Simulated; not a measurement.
# CH7AlBNSi: one molecule under many settings, part 2 of 2

Gaussian basis; the settings change from run to run. The steps go on from the part before.

### Step 8. HSE06/cc-pVTZ-DK

Options: charge +1, multiplicity 2, atoms shaken by 0.08 Å, relativity set to scalar, the search for lower states set to full.

Contents of in.yaml:

```yaml
crystal:
  periodic: [false, false, false]
  atoms:
    - {symbol: C, position_ang: [-1.831487, 0.540844, 0.223957]}
    - {symbol: N, position_ang: [-0.411987, 0.207013, 0.101596]}
    - {symbol: B, position_ang: [0.170167, -0.751624, 0.690098]}
    - {symbol: Si, position_ang: [2.055793, -0.774163, -0.104366]}
    - {symbol: Al, position_ang: [0.799039, 0.810076, -1.185175]}
    - {symbol: H, position_ang: [-2.321231, -0.000266, 1.121735]}
    - {symbol: H, position_ang: [-2.338137, 0.500814, -0.559552]}
    - {symbol: H, position_ang: [-1.875947, 1.448580, 0.532296]}
    - {symbol: H, position_ang: [-0.320218, -1.553340, 1.498654]}
    - {symbol: H, position_ang: [3.168814, -0.520068, 0.759911]}
    - {symbol: H, position_ang: [2.454988, -2.073187, -1.086228]}
    - {symbol: H, position_ang: [0.694885, 2.206095, -2.144738]}
basis:
  gaussian: {orbitals: cc-pVTZ-DK}
total_charge: 1
magnetization: {spin_polarized: true, initial_magnetization: 1}
hamiltonian: {xc: {name: HSE06}, pseudopotentials: {relativity: scalar}}
scf: {lower_state_search: full}
output: {forces: true}
```

On the command line:

```
$ dft run in.yaml --threads 4 --pin off --events-out ev --progress --plain --max-ram 10444MiB
```

Output:

```text
Functional definition: HSE06
  name "HSE06"
  cite "Heyd, Scuseria & Ernzerhof, J. Chem. Phys. 118, 8207 (2003) doi:10.1063/1.1564060"
  cite "Krukau, Vydrov, Izmaylov & Scuseria, J. Chem. Phys. 125, 224106 (2006) doi:10.1063/1.2404663"
  cite "Heyd & Scuseria, J. Chem. Phys. 120, 7274 (2004) doi:10.1063/1.1668634"
  cite "Ernzerhof & Perdew, J. Chem. Phys. 109, 3313 (1998) doi:10.1063/1.476928"
  cite "Perdew, Burke & Ernzerhof, Phys. Rev. Lett. 77, 3865 (1996) doi:10.1103/PhysRevLett.77.3865"
  parent pbe
  parameter a = 0.25
  parameter omega = 0.11/bohr
  # The whole range is PBE's own exchange, as in plane waves. The composition of these papers is wPBEh.
  exchange = pbe_x - a*pbe_x_sr(omega) + a*exact_x_sr(omega)
  correlation = pbe_c
1557 factors; their error is unknown
134 factors; integrals over basis functions are off by at most 6.0e-7 eV
mean field evaluation 1: about -17781.3642 eV, gradient 6.7e1 eV
mean field evaluation 2: about -17585.0194 eV, gradient 1.5e2 eV
mean field evaluation 4: about -17800.9590 eV, gradient 1.7e1 eV
mean field evaluation 8: about -17802.6187 eV, gradient 2.9e-1 eV
mean field evaluation 16: about -17802.6948 eV, gradient 3.4e-3 eV
mean field evaluation 32: about -17779.8475 eV, gradient 4.1e1 eV
mean field evaluation 64: about -17802.6012 eV, gradient 1.4e0 eV
mean field evaluation 96: about -17802.6948 eV, gradient 1.8e-3 eV
mean field -17802.69480322 eV, -654.2369669183 hartree, gradient 2.2e-5 eV, S^2 0.759888; 4 other end points of the search recorded, 0 dependent functions left out
the calculation of the forces begins
reference -17802.69485511 eV, -654.2369688252 hartree; 26, 25 occupied and 230, 231 virtual orbitals, 1557 factors
Total energy: -17802.69485511 eV, -654.2369688252 hartree
Relativity: scalar
Atom 0 at    -1.831487     0.540844     0.223957 Å, force     3.676791    -4.937011     7.512920 eV/Å
Atom 1 at    -0.411987     0.207013     0.101596 Å, force    -3.940141     4.566285    -3.925243 eV/Å
Atom 2 at     0.170167    -0.751624     0.690098 Å, force     1.281607    -4.102340     2.888946 eV/Å
Atom 3 at     2.055793    -0.774163    -0.104366 Å, force     2.832311    -3.952611    -1.470053 eV/Å
Atom 4 at     0.799039     0.810076    -1.185175 Å, force    -1.433952     2.096505    -0.352659 eV/Å
Atom 5 at    -2.321231    -0.000266     1.121735 Å, force     0.704367     0.231660    -1.735063 eV/Å
Atom 6 at    -2.338137     0.500814    -0.559552 Å, force    -4.195004    -1.102876    -7.110514 eV/Å
Atom 7 at    -1.875947     1.448580     0.532296 Å, force    -0.208299     6.327345     1.934590 eV/Å
Atom 8 at    -0.320218    -1.553340     1.498654 Å, force     0.948867     0.193878    -0.397360 eV/Å
Atom 9 at     3.168814    -0.520068     0.759911 Å, force     0.796637     0.208969     0.676823 eV/Å
Atom 10 at     2.454988    -2.073187    -1.086228 Å, force    -0.590414     1.681047     1.374358 eV/Å
Atom 11 at     0.694885     2.206095    -2.144738 Å, force     0.127230    -1.210851     0.603255 eV/Å
Dipole moment:     0.078304     0.155785    -0.261953 e Å
```

Wall time 29 s (4 threads of Arm Neoverse V1, shared host); peak memory 1.4 GiB.

Largest force 9.713 eV/Å, ⟨S²⟩ 0.760.

### Step 9. B97M-V/x2c-TZVPPall

Set apart from the defaults: charge +1, multiplicity 2, restricted open-shell orbitals, atoms shaken by 0.15 Å, a grid of angular degree 47, a point charge of -1.00 e beside it, relativity set to none.

Contents of in.yaml:

```yaml
crystal:
  periodic: [false, false, false]
  atoms:
    - {symbol: C, position_ang: [-1.806377, 0.675766, 0.467882]}
    - {symbol: N, position_ang: [-0.496927, 0.076716, 0.036861]}
    - {symbol: B, position_ang: [0.198963, -0.991635, 0.624051]}
    - {symbol: Si, position_ang: [2.210304, -1.027259, 0.063002]}
    - {symbol: Al, position_ang: [0.874010, 0.942180, -0.853846]}
    - {symbol: H, position_ang: [-2.267580, -0.039742, 1.094190]}
    - {symbol: H, position_ang: [-2.489276, 0.575150, -0.605536]}
    - {symbol: H, position_ang: [-1.991839, 1.509271, 0.489118]}
    - {symbol: H, position_ang: [-0.502301, -1.609974, 1.528424]}
    - {symbol: H, position_ang: [3.397188, -0.648540, 0.588480]}
    - {symbol: H, position_ang: [2.470343, -2.098142, -0.787743]}
    - {symbol: H, position_ang: [0.366549, 2.077555, -1.927490]}
basis:
  gaussian: {orbitals: x2c-TZVPPall, final_grid: {core_spheres: 20, valence_spheres: 16, degree: 47}, point_charges: [{charge: -1.00, position_ang: [8.155, -0.051, -0.608]}]}
total_charge: 1
magnetization: {spin_polarized: false, initial_magnetization: 1}
hamiltonian: {xc: {name: B97M-V}, pseudopotentials: {relativity: none}}
output: {forces: true}
```

The command is unchanged.

Output:

```text
Functional definition: B97M-V
  name "B97M-V"
  cite "Mardirossian & Head-Gordon, J. Chem. Phys. 142, 074111 (2015) doi:10.1063/1.4907719"
  cite "Becke, J. Chem. Phys. 107, 8554 (1997) doi:10.1063/1.475007"
  cite "Vydrov & Van Voorhis, J. Chem. Phys. 133, 244103 (2010) doi:10.1063/1.3521275"
  # Of w^i u^j: cxij and so on, Table III.
  parameter cx00 = 1.000
  parameter cx01 = 1.308
  parameter cx02 = 1.901
  parameter cx10 = 0.416
  parameter cx11 = 3.070
  parameter css00 = 1.000
  parameter css02 = -1.855
  parameter css10 = -5.668
  parameter css32 = -20.497
  parameter css42 = -20.364
  parameter cos00 = 1.000
  parameter cos01 = 1.573
  parameter cos03 = -6.298
  parameter cos10 = 2.535
  parameter cos32 = -6.427
  parameter b = 6.0
  parameter c = 0.01
  gx(w, u) = cx00 + cx01*u + cx02*u^2 + (cx10 + cx11*u)*w
  gss(w, u) = css00 + css02*u^2 + css10*w + (css32*w^3 + css42*w^4)*u^2
  gos(w, u) = cos00 + cos01*u + cos03*u^3 + cos10*w + cos32*w^3*u^2
  exchange = spin_sum(e_x_unif_s*gx(b97_w, b97_u_x))
  correlation = spin_sum(e_c_pw_mod_same_spin*gss(b97_w, b97_u_same))
      + integral(e_c_pw_mod_opposite_spin*gos(b97_w_opposite, b97_u_opposite)) + vv10(b, c)
1487 factors; their error is unknown
mean field evaluation 1: about -17756.0376 eV, gradient 9.3e1 eV
mean field evaluation 2: about -17536.4155 eV, gradient 2.1e2 eV
mean field evaluation 4: about -17774.7379 eV, gradient 2.8e1 eV
mean field evaluation 8: about -17777.3702 eV, gradient 7.3e-1 eV
mean field evaluation 16: about -17777.3486 eV, gradient 5.8e-3 eV
mean field evaluation 32: about -17776.0326 eV, gradient 3.1e0 eV
mean field evaluation 64: about -17766.5696 eV, gradient 1.1e1 eV
mean field -17777.34864081 eV, -653.3055126299 hartree, gradient 5.2e-5 eV, S^2 0.750000; 3 other end points of the search recorded, 0 dependent functions left out
the calculation of the forces begins
reference -17777.34871850 eV, -653.3055154850 hartree; 26, 25 occupied and 249, 250 virtual orbitals, 1487 factors
WARN: the results are in doubt because the basis set is contracted for relativity, which is off
Total energy: -17777.34871850 eV, -653.3055154850 hartree
Atom 0 at    -1.806377     0.675766     0.467882 Å, force     1.492133   -18.058454    -6.354487 eV/Å
Atom 1 at    -0.496927     0.076716     0.036861 Å, force     0.899028     2.416461     0.772278 eV/Å
Atom 2 at     0.198963    -0.991635     0.624051 Å, force    -2.111146     1.132818     1.103970 eV/Å
Atom 3 at     2.210304    -1.027259     0.063002 Å, force    -2.237437    -0.416269    -0.641741 eV/Å
Atom 4 at     0.874010     0.942180    -0.853846 Å, force    -1.716828    -0.205644    -0.347796 eV/Å
Atom 5 at    -2.267580    -0.039742     1.094190 Å, force    -0.557203     0.115899     1.025182 eV/Å
Atom 6 at    -2.489276     0.575150    -0.605536 Å, force     1.360139    -0.343427     2.578283 eV/Å
Atom 7 at    -1.991839     1.509271     0.489118 Å, force    -1.718660    16.012747     1.826173 eV/Å
Atom 8 at    -0.502301    -1.609974     1.528424 Å, force     1.617379     0.122602    -0.994615 eV/Å
Atom 9 at     3.397188    -0.648540     0.588480 Å, force     2.265865     1.026577     1.650628 eV/Å
Atom 10 at     2.470343    -2.098142    -0.787743 Å, force     0.258181    -1.380082    -1.186055 eV/Å
Atom 11 at     0.366549     2.077555    -1.927490 Å, force     0.765481    -0.416759     0.544188 eV/Å
Dipole moment:     0.724070     0.206137    -0.058947 e Å
In doubt: the basis set is contracted for relativity, which is off
```

It took 27 s on 4 threads of Arm Neoverse V1, shared host; peak memory 0.75 GiB.

Largest force 19.202 eV/Å. The log holds a warning on this run.

### Step 10. SVWN5/aug-pcseg-2

Options: charge +1, multiplicity 2, high accuracy.

Contents of in.yaml:

```yaml
crystal:
  periodic: [false, false, false]
  atoms:
    - {symbol: C, position_ang: [-1.832424, 0.602221, 0.333866]}
    - {symbol: N, position_ang: [-0.467520, 0.225416, 0.023924]}
    - {symbol: B, position_ang: [0.210568, -0.846905, 0.635716]}
    - {symbol: Si, position_ang: [2.086679, -0.913369, -0.183586]}
    - {symbol: Al, position_ang: [0.806516, 0.875484, -1.126067]}
    - {symbol: H, position_ang: [-2.253513, -0.055798, 1.097515]}
    - {symbol: H, position_ang: [-2.466055, 0.546078, -0.556036]}
    - {symbol: H, position_ang: [-1.880943, 1.631259, 0.701859]}
    - {symbol: H, position_ang: [-0.322098, -1.526132, 1.472639]}
    - {symbol: H, position_ang: [3.234544, -0.616143, 0.717639]}
    - {symbol: H, position_ang: [2.425138, -2.103971, -1.011972]}
    - {symbol: H, position_ang: [0.535909, 2.126760, -2.071496]}
basis:
  gaussian: {orbitals: aug-pcseg-2}
total_charge: 1
magnetization: {spin_polarized: true, initial_magnetization: 1}
hamiltonian: {xc: {name: SVWN5}}
accuracy: high
output: {forces: true}
```

The command is unchanged.

Output:

```text
Functional definition: SVWN5
  name "SVWN5"
  cite "Dirac, Proc. Camb. Phil. Soc. 26, 376 (1930) doi:10.1017/S0305004100016108"
  cite "Slater, Phys. Rev. 81, 385 (1951) doi:10.1103/PhysRev.81.385"
  cite "Vosko, Wilk & Nusair, Can. J. Phys. 58, 1200 (1980) doi:10.1139/p80-159"
  exchange = slater_x
  correlation = vwn5_c
6031 factors; integrals over basis functions are off by at most 3.9e-9 eV
mean field evaluation 1: about -17664.6833 eV, gradient 8.1e1 eV
mean field evaluation 2: about -17374.7671 eV, gradient 1.8e2 eV
mean field evaluation 4: about -17688.6882 eV, gradient 3.0e1 eV
mean field evaluation 8: about -17695.7509 eV, gradient 6.0e-1 eV
mean field evaluation 16: about -17695.7540 eV, gradient 2.7e-3 eV
mean field evaluation 32: about -17692.4663 eV, gradient 1.5e1 eV
mean field -17695.75399516 eV, -650.3069647094 hartree, gradient 3.4e-8 eV, S^2 0.752362; 3 other end points of the search recorded, 0 dependent functions left out
the calculation of the forces begins
reference -17695.75400280 eV, -650.3069649902 hartree; 26, 25 occupied and 373, 374 virtual orbitals, 6031 factors
Total energy: -17695.75400280 eV, -650.3069649902 hartree
Atom 0 at    -1.832424     0.602221     0.333866 Å, force     0.363183    -0.131315    -0.055703 eV/Å
Atom 1 at    -0.467520     0.225416     0.023924 Å, force     0.275995    -0.406096     0.226627 eV/Å
Atom 2 at     0.210568    -0.846905     0.635716 Å, force    -1.156812     2.084747    -1.263840 eV/Å
Atom 3 at     2.086679    -0.913369    -0.183586 Å, force     1.329168    -1.299650     0.500632 eV/Å
Atom 4 at     0.806516     0.875484    -1.126067 Å, force    -1.420897     0.167527     0.518903 eV/Å
Atom 5 at    -2.253513    -0.055798     1.097515 Å, force    -0.104810    -0.178729     0.202886 eV/Å
Atom 6 at    -2.466055     0.546078    -0.556036 Å, force    -0.102626    -0.032318    -0.235840 eV/Å
Atom 7 at    -1.880943     1.631259     0.701859 Å, force     0.045702     0.240778     0.080995 eV/Å
Atom 8 at    -0.322098    -1.526132     1.472639 Å, force     0.455157    -0.513929     0.232725 eV/Å
Atom 9 at     3.234544    -0.616143     0.717639 Å, force     0.031579     0.120631     0.015864 eV/Å
Atom 10 at     2.425138    -2.103971    -1.011972 Å, force    -0.032814     0.003321    -0.121859 eV/Å
Atom 11 at     0.535909     2.126760    -2.071496 Å, force     0.317177    -0.054968    -0.101391 eV/Å
Dipole moment:     0.198094     0.157430    -0.227732 e Å
```

It took 63 s on 4 threads of Arm Neoverse V1, shared host; peak memory 6 GiB.

Largest force 2.698 eV/Å, ⟨S²⟩ 0.752.

### Step 11. The runs in one table

```
              level  charge  multiplicity              geometry  functions  energy (eV)   time
  SPW92/def2-mTZVPP       0             3                shaken        146   -17696.006    9 s
       wB97/pcseg-2       0             1                shaken        256   -17787.990   43 s
         CCSD/6-31G       1             2                shaken         67   -17738.283   15 s
    B3LYP/def2-TZVP       0             3                shaken        209   -17786.556    8 s
   B3LYP/def2-mTZVP       0             1               relaxed        122   -17821.798  1.4 s
PBEsol/x2c-TZVPPall       0             1               relaxed        275   -17769.465  3.3 s
   HSE06/cc-pVTZ-DK       1             2                shaken        256   -17802.695   29 s
B97M-V/x2c-TZVPPall       1             2  shaken, point charge        275   -17777.349   27 s
  SVWN5/aug-pcseg-2       1             2               relaxed        399   -17695.754   63 s
```

### Step 12. Results

What follows sums up all 2 parts.

```
                                         quantity                    value
                                             runs                        9
                                         quickest  B3LYP/def2-mTZVP, 1.4 s
                                          slowest  SVWN5/aug-pcseg-2, 63 s
spread of total energies, same state and geometry                  52.3 eV
```

**Reading.** SVWN5/aug-pcseg-2 took 43 times as long as B3LYP/def2-mTZVP. The jobs differ in tasks and options as well as level. Total energies at one charge and spin differ by 52 eV between levels, so only differences within one level mean anything.
